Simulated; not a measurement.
# CO on Cu (Copper) (111), part 2 of 4

Aim: for Cu (Copper), prepare the clean (111) slab, then find where and how strongly CO adsorbs.

DFT PBE, scalar-relativistic, plane waves, PAW.

## 4. CO put at a top (Cu) site

File input.yaml:

```yaml
crystal:
  lattice:
    - [5.133239212, 0.0, 0.0]
    - [-1.283309803, 2.2227577806, 0.0]
    - [0.0, 0.0, 26.4369083985]
  atoms:
    - { symbol: Cu, position: [0.3333333333, 0.3333333333, 0.3215201971] }
    - { symbol: Cu, position: [0.8333333333, 0.3333333333, 0.3215201971] }
    - { symbol: Cu, position: [0.6666666667, 0.6666666667, 0.4007895316] }
    - { symbol: Cu, position: [0.1666666667, 0.6666666667, 0.4007895316] }
    - { symbol: Cu, position: [0.0024316114, 0.006979771, 0.4794942065] }
    - { symbol: Cu, position: [0.5024316114, 0.006979771, 0.4794942065] }
    - { symbol: Cu, position: [0.3363679113, 0.3426018331, 0.5578719632] }
    - { symbol: Cu, position: [0.8363679113, 0.3426018331, 0.5578719632] }
    - { symbol: C, position: [0.3363679113, 0.3426018331, 0.638819401] }
    - { symbol: O, position: [0.3363679113, 0.3426018331, 0.6823191924] }
basis:
  ecutwfc: 420
kpoints:
  mp_grid: { grid: [7, 13, 1] }
hamiltonian:
  xc: pbe
scf:
  occupations: { method: gaussian, width: 0.1 }
output:
  forces: true
  eigenvalues: true
  write_density: true
  write_potential: true
  elf: true
  volumetric_format: npy
relax:
  adjacent_minimum: "off"
  f_tol: 0.03
  max_steps: 70
  constraints: [{ sites: [0, 1, 2, 3] }]
efield:
  axis: 3
  dipole_correction: true
```

Started as:

```bash
$ dft run input.yaml --threads 2 --pin off --max-ram 5120MiB --backend cpu --events-out ev --progress --plain --runs-dir out
```

The log of the run:

```text
Warning: RAYON_NUM_THREADS=2 ignored (pool sized by the plan → 2); use --threads N
Engine: dft, x86_64-unknown-linux-gnu
Pseudopotentials: kind: paw
Pseudopotential: Cu, paw, valence charge 19, recommended cutoff 420 eV (normal), Cu.paw
Pseudopotential: C, paw, valence charge 4, recommended cutoff 420 eV (normal), C.paw
Pseudopotential: O, paw, valence charge 6, recommended cutoff 420 eV (normal), O.paw
Functional definition: PBE
  parameter kappa = 0.804
  parameter beta = 0.06672455060314922
  exchange = pbe_x(kappa = kappa, mu = beta*pi^2/3)
  correlation = pbe_c(beta = beta)
Crystal: 10 atoms, lattice volume = 301.644 Å³
Basis set: ecut = 420 eV, 5963 PW (Γ), exchange–correlation on 72×36×360 points (8 copies of the dense FFT grid, shifted against one another)
Bands: 98, of which v1, the nominal top of the filled ones, is band 81 counted from 1 (80 counted from 0)
Symmetry: 1 space group operations
Space group: P1 (ITA 1), of the structure as read, at distance tolerance 6.7e-5 Å
k-points: 46 of 91 (time reversal used)
Non-local potential: Cu, projectors of the file, l = 0: 3, l = 1: 2, l = 2: 3, l = 3: 1
Non-local potential: C, projectors of the file, l = 0: 2, l = 1: 2, l = 2: 1
Non-local potential: O, projectors of the file, l = 0: 2, l = 1: 2, l = 2: 1
PAW form: soft (Blöchl's): semilocal exchange-correlation on the pseudo side does not see the compensation charge
PAW one-centre angular grid: Cu, 590 points (default); XC on 64 Gauss nodes
PAW one-centre angular grid: C, 110 points (default); XC on 64 Gauss nodes
PAW one-centre angular grid: O, 110 points (default); XC on 64 Gauss nodes
Initial density: superposition of atomic densities (neutral atoms: chi_scale 0, normalization atom), corrected by the library's trained network
Initial wavefunctions: pseudopotential atomic-orbital guess
Functional: x = pbe(κ = 0.804, μ = 0.2195149727645171), c = pbe(β = 0.06672455060314922)
SCF iter   1: F=—  HF=-53816.247861 eV  |F-HF|=—  |Δ(HF+E_count)|=         —  Δρ=3.08e-3  dr2=7.60e-2  ethr=1.77e-3  p=-0.059 e·Å  D=-3.57e-2 V/Å  ΔV_dip=0.94 eV  dr2_dipole=3.37e-2  V_vac-E_F(+/−)=5.61/4.67 eV  ⟨swp⟩=7.5  Hψ=19154  notcnv=0  defer=167
efield: sawtooth ramp at fractional position 0.9519 (placed from the atoms, in the widest stretch of the axis that holds none; the zero of the levels goes with the place), width 0.1000; the density the first Hamiltonian is built on has a dipole p = -0.059 e·Å; the dipole correction subtracts the counter field D = -3.57e-2 V/Å, which shifts the + side's vacuum level by +0.94 eV against the − side's; the planar-averaged density in the ramp window peaks in size at 6.2e-5 e/Å³
preconditioner: auto → LDOS  [metal: Δε(μ)=0.078 eV  Ē_g=8.709 eV  σ=0.100 eV  W_gap=0.41  n_scr=60 (ndim 8)  ℏωp=21.2 eV  f_vac=0.583  D(μ)=2.77/eV (n_scr^D=10)  β→1.0]
SCF iter   2: F=—  HF=-53816.262019 eV  |F-HF|=—  |Δ(HF+E_count)|=   1.42e-2  Δρ=4.10e-3  dr2=3.71e-2  ethr=4.69e-5  p=-0.002 e·Å  D=-1.20e-3 V/Å  ΔV_dip=0.03 eV  dr2_dipole=6.99e-4  V_vac-E_F(+/−)=4.84/4.81 eV  ⟨swp⟩=2.3  Hψ=8621  notcnv=0  defer=461
SCF iter   3: F=—  HF=-53816.260176 eV  |F-HF|=—  |Δ(HF+E_count)|=   1.84e-3  Δρ=3.75e-3  dr2=2.38e-2  ethr=2.29e-5  p=-0.010 e·Å  D=-6.15e-3 V/Å  ΔV_dip=0.16 eV  dr2_dipole=3.73e-6  V_vac-E_F(+/−)=4.93/4.77 eV  ⟨swp⟩=2.0  Hψ=8000  notcnv=0  defer=461
SCF iter   4: F=—  HF=-53816.254922 eV  |F-HF|=—  |Δ(HF+E_count)|=   5.25e-3  Δρ=6.20e-4  dr2=9.96e-4  ethr=1.47e-5  p=-0.009 e·Å  D=-5.69e-3 V/Å  ΔV_dip=0.15 eV  dr2_dipole=1.31e-5  V_vac-E_F(+/−)=4.92/4.77 eV  ⟨swp⟩=2.0  Hψ=5919  notcnv=0  defer=461
SCF iter   5: F=—  HF=-53816.254900 eV  |F-HF|=—  |Δ(HF+E_count)|=   2.21e-5  Δρ=2.95e-4  dr2=1.83e-4  ethr=6.15e-7  p=-0.008 e·Å  D=-4.78e-3 V/Å  ΔV_dip=0.13 eV  dr2_dipole=8.53e-9  V_vac-E_F(+/−)=4.91/4.78 eV  ⟨swp⟩=2.9  Hψ=8373  notcnv=0  defer=459
SCF iter   6: F=—  HF=-53816.254898 eV  |F-HF|=—  |Δ(HF+E_count)|=   1.52e-6  Δρ=1.09e-4  dr2=3.69e-5  ethr=1.13e-7  p=-0.007 e·Å  D=-4.43e-3 V/Å  ΔV_dip=0.12 eV  dr2_dipole=3.98e-7  V_vac-E_F(+/−)=4.90/4.78 eV  ⟨swp⟩=2.3  Hψ=7535  notcnv=0  defer=459
SCF iter   7: F=-53816.254905 eV  HF=-53816.254909 eV  |F-HF|=4.59e-6  |Δ(HF+E_count)|=   1.15e-5  Δρ=5.80e-5  dr2=1.09e-5  ethr=1.39e-8  p=-0.007 e·Å  D=-4.35e-3 V/Å  ΔV_dip=0.12 eV  dr2_dipole=2.04e-7  V_vac-E_F(+/−)=4.90/4.79 eV  ⟨swp⟩=23.4  Hψ=51700  notcnv=0
SCF 1 converged in 7 iterations: F = -53816.254905 eV  dr2 = 1.09e-5
relax step   1: F+E_penalty+E_count = -53816.25490486 eV  Δ(F+E_penalty+E_count) = +0.000e0 eV  max|allowed force component| = 1.273e0 eV/Å  Δτ_max = 0.0000 Å  (7 SCF iters, dr2 threshold 2.25e-5 eV, accepted)
[... from here on, the SCF cycles and remarks between the steps are left out ...]
relax step   2: F+E_penalty+E_count = -53816.37283722 eV  Δ(F+E_penalty+E_count) = -1.179e-1 eV  max|allowed force component| = 1.160e0 eV/Å  Δτ_max = 0.0902 Å  (7 SCF iters, dr2 threshold 1.00e-4 eV, accepted)
relax step   3: F+E_penalty+E_count = -53816.29732938 eV  Δ(F+E_penalty+E_count) = +7.551e-2 eV  max|allowed force component| = 3.382e0 eV/Å  Δτ_max = 0.1949 Å  (9 SCF iters, dr2 threshold 8.40e-5 eV, rejected (line search))
relax step   4: F+E_penalty+E_count = -53816.46038492 eV  Δ(F+E_penalty+E_count) = -8.755e-2 eV  max|allowed force component| = 2.568e0 eV/Å  Δτ_max = 0.0974 Å  (11 SCF iters, accepted)
relax step   5: F+E_penalty+E_count = -53816.49996520 eV  Δ(F+E_penalty+E_count) = -3.958e-2 eV  max|allowed force component| = 1.584e-1 eV/Å  Δτ_max = 0.0612 Å  (6 SCF iters, dr2 threshold 1.00e-4 eV, accepted)
relax step   6: F+E_penalty+E_count = -53816.50067415 eV  Δ(F+E_penalty+E_count) = -7.089e-4 eV  max|allowed force component| = 6.911e-3 eV/Å  Δτ_max = 0.0086 Å  (6 SCF iters, dr2 threshold 1.57e-6 eV, accepted)
relax step   7: F+E_penalty+E_count = -53816.50067527 eV  Δ(F+E_penalty+E_count) = -1.129e-6 eV  max|allowed force component| = 7.502e-3 eV/Å  Δτ_max = 0.0000 Å  (6 SCF iters, accepted)
WARN: The output density's exchange-correlation potential varies sharply where the density is thin. Do not read a vacuum level from v_tot or v_xc, or from such a field of the output density. On a cell that repeats whose density bears no net charge and no dipole along the vacuum's axis use v_es (v_loc + v_h of the components); under efield.dipole_correction with no amplitude use v_es + v_field, which holds any external_charges[].barrier, or the levels of the report's work_function block, which leave it out; under a non-zero efield.amplitude the vacuum is tilted and has no level; on a cell that repeats and bears such a dipole with no correction it is tilted too, and efield.dipole_correction with no amplitude gives each side of its ramp a level where efield: is served; in a cell that repeats whose density bears a net charge (total_charge, or a fill off its count) it is curved and has none; of a slab under crystal.periodic whose density bears no net charge use v_es, which has a level on each side, short of where the two are joined; of another it falls or rises all the way out and has none; of a slab beside external_charges read slab_vacuum_level instead, which it has where they leave it neutral. The grid or the basis barely resolves most such structure, and the values can differ between equally converged runs; as a rule a tighter scf.convergence.dr2_threshold does not remove it. Where the density itself ripples (under the LDA too) a higher basis.ecutwfc lessens it. The files hold the spikes' plane waves up to the density's cutoff. Files: v_tot_of_output_density and the like, and their columns of v_z.tsv (output.write_potential); v_xc_of_output_density and the like, and their columns of v_comp_z.tsv (output.write_potential_components). Measured: with its Gaussian average of σ = 0.25 Å subtracted twice, the exchange-correlation potential is over 0.1 eV at 235 of the grid points where the equally averaged density (valence and model cores) is under 1e-3 e/Å³, and 1.03 eV at the most among them, at an averaged density of 8.5e-4 e/Å³. The input density's (outcome.potential() and, of a run that writes arrays, v_tot and v_xc) is over 0.1 eV, so measured, at 236 points of its own thin density, 1.03 eV at the most. See output.write_potential in the manual, Limitations
SCF converged after 6 iterations
Free energy (F): -53816.500675 eV
Harris-Foulkes:  -53816.500675 eV  (|F-HF|=1.95e-9)
Internal energy: -53816.486854 eV  (E = F + TS)
E sigma→0 (E₀):  -53816.493765 eV
Entropy (-TS):   -0.013821 eV (-1.382 meV/atom)
Fermi energy:    2.626278 eV
Dipole field:    D = -0.012932 V/Å  (p = -0.021557 e·Å, saw-weighted, corrected)
Work function:   Φ+ = 5.1319 eV   Φ− = 4.7901 eV
Levels:          The Fermi level and band energies are counted from a zero that moves with the ramp; work functions are not
--- Per-component energies (eV) ---
  E_band       = -5101.963045
  E_kinetic    = 2654.242266
  E_local      = -426764.098938  (includes V_loc(G=0)·N_el)
  E_nonlocal   = 3200.728699
  E_hartree    = 210271.972571
  E_xc         = -831.599645
  E_vxc        = -1068.953944  (∫ρ·V_xc dr)
  E_paw        = -13564.528471  (= ΣΔE_a)
  E_vpaw       = -3665.152483  (= ΣTr[D̂ρ^β])
  E_aug_tail   = 0.004587  (compensation charges beyond the density's cutoff)
  E_efield     = 0.000139  (sawtooth field / dipole correction)
  E_vefield    = -2.687193  (∫n·V_field dr)
  E_ewald      = 171216.791939
  E_smearing   = -0.013821  (= −TS)
  E_closure    = -0.000000  (closes the sum)
  Σ components = -53816.500675   (vs F -53816.500675, Δ=0.00e0)
--- Forces (eV/Å), atoms counted from 1 ---
  atom   1  Cu    -0.01265658    -0.00581270     0.08321084
  atom   2  Cu     0.01540056     0.00858017     0.03494984
  atom   3  Cu     0.01696948     0.01069873     0.01890685
  atom   4  Cu    -0.02147103    -0.01359046    -0.13724939
  atom   5  Cu     0.00053705     0.00022396    -0.00052477
  atom   6  Cu    -0.00132684    -0.00084534     0.00259849
  atom   7  Cu     0.00181485     0.00106304     0.00268025
  atom   8  Cu     0.00108169     0.00049584     0.00012202
  atom   9  C     -0.00128340    -0.00142088    -0.00750207
  atom  10  O      0.00093433     0.00060787     0.00280466
  max |Σ_I F_I| component: 3.29e-6 eV/Å
--- Band table (eV; the first three rows and the last of 46) ---
  k-point 0: bands = ["-110.6507", "-109.9808", "-109.9741", "-109.9460", "-109.9415", "-109.6802", "-109.6680", "-109.6448", "-68.1583", "-67.9537", "-67.8937", "-67.3830", "-67.3771", "-67.3705", "-67.3441", "-67.3332", "-67.3206", "-67.3153", "-67.3053", "-67.2936", "-67.2891", "-67.2846", "-67.2773", "-67.1224", "-67.0574", "-67.0449", "-67.0372", "-67.0370", "-67.0332", "-66.9988", "-66.9861", "-66.9793", "-21.9681", "-8.0295", "-6.3275", "-5.4953", "-4.7795", "-4.5578", "-3.2000", "-2.6400", "-2.5522", "-2.2541", "-2.1289", "-1.8744", "-1.6899", "-1.6330", "-1.3365", "-0.8766", "-0.5492", "-0.5087", "-0.5070", "-0.4881", "-0.4184", "-0.3737", "-0.3501", "-0.3381", "-0.3132", "-0.2889", "-0.1305", "-0.1003", "-0.0448", "-0.0411", "-0.0160", "0.0834", "0.3167", "0.3712", "0.4610", "0.4976", "0.6358", "0.6660", "0.7619", "0.8240", "0.9103", "0.9553", "0.9744", "0.9959", "1.0142", "1.0301", "1.1052", "1.2740", "1.8864", "2.0619", "2.9586", "3.6026", "4.0499", "4.4953", "5.5337", "6.5147", "6.9343", "7.0637", "7.3836", "7.7664", "7.9693", "8.1459", "9.1424", "9.4096", "9.7789", "10.7233"]
[... 3 lines left out ...]
--- Relaxed structure (7 steps of the walk, 6 accepted, 0 SCFs on fresh bases) ---
  F+E_penalty+E_count = -53816.50067527 eV   max|allowed force component| = 7.502e-3 eV/Å
  atoms:
    - { symbol: Cu, position: [0.3333333332999999, 0.3333333333, 0.3215201971] }
    - { symbol: Cu, position: [0.8333333333, 0.3333333333, 0.3215201971] }
    - { symbol: Cu, position: [0.6666666666999999, 0.6666666667, 0.40078953159999997] }
    - { symbol: Cu, position: [0.1666666667, 0.6666666667, 0.40078953159999997] }
    - { symbol: Cu, position: [0.007255529346527949, 0.00981072923831225, 0.47929751295897544] }
    - { symbol: Cu, position: [0.499746112331812, 0.0022117151299282096, 0.4802470226920346] }
    - { symbol: Cu, position: [0.33981239126606155, 0.3439214246803992, 0.5605360318357268] }
    - { symbol: Cu, position: [0.8402994114990139, 0.34463264784576014, 0.555326262754774] }
    - { symbol: C, position: [0.34057106108183943, 0.3439287114880742, 0.6308556025802357] }
    - { symbol: O, position: [0.3412521364669207, 0.34453054199905453, 0.6743264717651373] }
```

It took 17 min on 2 threads of Intel Xeon at 2.50GHz (Skylake/Cascade Lake), shared host; peak memory 1.3 GiB.

Step by step:

```csv
step,energy from step 1 (eV/cell),largest force component (eV/Å)
1,0.0000,1.2735
2,-0.1179,1.1595
3,-0.0424,3.3825
4,-0.2055,2.5685
5,-0.2451,0.1584
6,-0.2458,0.0069
7,-0.2458,0.0075
```

Step 1 is the start. Step 3 was tried and not accepted.

From the log: work function 5.13 eV (top face), 4.79 eV (bottom face); dipole along +c -0.022 e·Å per cell.

Density in a lattice plane of the grid's cell (edges 5.13 and 26.44 Å, at 0.333 of the third edge), which holds Cu and C and O.

Values in e/Å³, 12 rows by 6 columns:
```
 0.00  0.00 -0.01  0.00  0.00  0.00
 0.00  0.00  0.01  0.00  0.00  0.00
 0.00  0.00  0.00  0.00  0.00  0.00
 0.01  0.45  6.56  0.52  0.01  0.00
 0.23  0.33  4.44  0.34  0.22  1.73
 0.40  0.41  0.22  0.42  0.40  0.22
 0.46  0.53  0.19  0.46  0.53  0.19
 0.56  0.66 25.90  0.56  0.66 25.91
 0.01  0.01  0.00  0.01  0.01  0.01
 0.00  0.00  0.01  0.00  0.00  0.00
 0.00  0.00 -0.01  0.00  0.00  0.00
 0.00  0.00  0.01  0.00  0.00  0.00
```
Columns run along the first of these edges and rows up along the second, over one cell in 6 and 12 even steps from the bottom left corner. Atoms in the plane (fractional): Cu at (0.33, 0.32), Cu at (0.83, 0.32), Cu at (0.34, 0.56), Cu at (0.84, 0.56), C at (0.34, 0.63), O at (0.34, 0.67).

ELF in the same plane.

Ten even steps from ' ' (0.00) to '@' (0.90):
```
            
            
            
            
            
  ##@@##    
  ++%%**    
..==**==....
....##....@@
....--....--
::::::::::::
....::....::
::::::::::::
....--....--
........    
            
            
            
            
            
```
Columns run along the first of these edges and rows up along the second, over one cell in 6 and 20 even steps from the bottom left corner. Atoms in the plane (fractional): Cu at (0.33, 0.32), Cu at (0.83, 0.32), Cu at (0.34, 0.56), Cu at (0.84, 0.56), C at (0.34, 0.63), O at (0.34, 0.67).

Both are smooth fields of the valence electrons: close to the nuclei they are not physical.

The highest ELF values outside the cores: 0.93 in the shell around C, 0.6 Å from C; 0.90 beside O, off the lines to its neighbours, 0.7 Å from O; 0.83 on the O–C line, 0.6 Å from O.

[end of part 2 of 4]
